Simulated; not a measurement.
## ScPd: the effect of functional

The system is ScPd.

```xyz
2
Lattice="3.2830 0.0000 0.0000 0.0000 3.2830 0.0000 0.0000 0.0000 3.2830" Properties=species:S:1:pos:R:3 pbc="T T T"
Pd    0.0000    0.0000    0.0000
Sc    1.6415    1.6415    1.6415
```

Alike in all runs:

| Item | Value |
| --- | --- |
| Program | unnamed code |
| Task | projected density of states |
| Potentials or basis | built-in PAW |
| k mesh | 5 × 5 × 5 |
| Occupations | fermi-dirac, width 0.05 eV |
| Spin | no spin polarisation |

Task: One run gave: pressure -0.8 GPa. Which functional did it use?
A. LDA
B. HSE06
C. PBE0
D. PBEsol
E. r2SCAN

Result: D.

| functional | cutoff | pressure (GPa) |
| --- | --- | --- |
| LDA | 420 eV (not typed: the program's choice for these potentials) | -5.0 |
| PBEsol | 420 eV (not typed: the program's choice for these potentials) | -0.8 |
| r2SCAN | 500 eV (not typed: the program's choice for these potentials) | 2.4 |
| HSE06 | 420 eV (not typed: the program's choice for these potentials) | 3.4 |
| PBE0 | 420 eV (not typed: the program's choice for these potentials) | 3.4 |
| r2SCAN0 | 500 eV (not typed: the program's choice for these potentials) | 2.2 |

Caveats: all runs use coarse meshes; the PAW data sets come from PBE, with cores solved anew for the run's functional, which leaves a small shift of forces and pressure; the density of states is complete only up to the lowest level of the last band computed; the thresholds are loose for stress (some runs).

Cost: 6 timed runs behind this (inputs of 2 atoms) needed 1 to 19 s of wall time each (median 7.9 s), on 2 threads of Arm Neoverse V2. Launch command: `dft run input.yaml --threads 2 --pin off --max-ram 5632MiB --backend cpu --events-out ev --progress --plain --runs-dir out`. The hosts were shared with other jobs. The program was a development build.
